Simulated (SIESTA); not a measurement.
The system is HfTaNO3.

```
Ta Hf O N
1.0
     3.52345    0.00000    0.00000
     0.00000    3.58959    0.00000
     0.00000    0.00000    5.29425
Ta Hf O N
1 1 3 1
Direct
  0.50000 0.50000 0.76067
  0.00000 0.00000 0.23807
  0.00000 0.50000 0.05921
  0.50000 0.00000 0.43836
  0.00000 0.50000 0.57461
  0.50000 0.00000 0.92908
```

The cell comes from a database or a generator and needn't be the stable form of this composition.

```yaml
Program: SIESTA 5.4.2
Task: single point
Functional: PBE
Potentials_or_basis: PseudoDojo 0.4 standard (PBE files)
Basis: DZP (energy shift 0.003 Ry; two zetas on semicore shells)
Grid_cutoff: 800 Ry
Energy_shift: 0.003 Ry
k_mesh: 8 × 8 × 5
Occupations: fermi-dirac, width 0.05 eV
Spin: no spin polarisation
```

On this cell: pressure 4.2 GPa; largest force 0.283 eV/Å; band gap on the k mesh 1.74 eV, indirect (least direct gap 1.85 eV).

The same run follows on a disturbed copy (atoms moved at random, drawn with an rms of 0.05 Å):

```
Ta Hf O N
1.0
     3.52345    0.00000    0.00000
     0.00000    3.58959    0.00000
     0.00000    0.00000    5.29425
Ta Hf O N
1 1 3 1
Direct
  0.50520 0.49385 0.76074
  0.01680 0.98690 0.24321
  0.99699 0.51362 0.06624
  0.51516 0.01057 0.44107
  0.00616 0.50440 0.56858
  0.49407 0.00682 0.93145
```

Q: What changes?

A: The energy moves by +17.1 meV/atom; pressure 4.5 GPa; largest force 2.045 eV/Å; band gap on the k mesh 1.82 eV, indirect (least direct gap 1.90 eV).

Forces in eV/Å, atoms in the order of the input:
```
Ta   0.080  0.116  0.021
Hf   0.017  1.597  0.310
O   -0.067 -1.786 -0.995
O   -0.263  0.062  0.376
O    0.136  0.145  0.463
N    0.097 -0.137 -0.175
```

Stress tensor (GPa, compression positive):
```
4.53 0.18 0.24
0.18 5.24 2.89
0.24 2.89 3.61
```

Caveats: short orbitals over semicore shells can move pressures by several GPa; spin-orbit coupling is left out, which moves the levels of the heavy elements; an odd mesh through Γ misses points on the zone boundary, where band edges often lie; the basis of atomic orbitals isn't converged, which shifts pressures, moduli and gaps.

Cost: of two timed runs behind this (PBE single point; inputs of 6 atoms), the shorter needed 2.9 min of wall time and the longer 3 min, on one thread of Arm Neoverse V1. Launch command of the longer: `siesta < HfTaNO3.fdf > HfTaNO3.out 2>&1`. The hosts were shared with other jobs, which can slow a run.
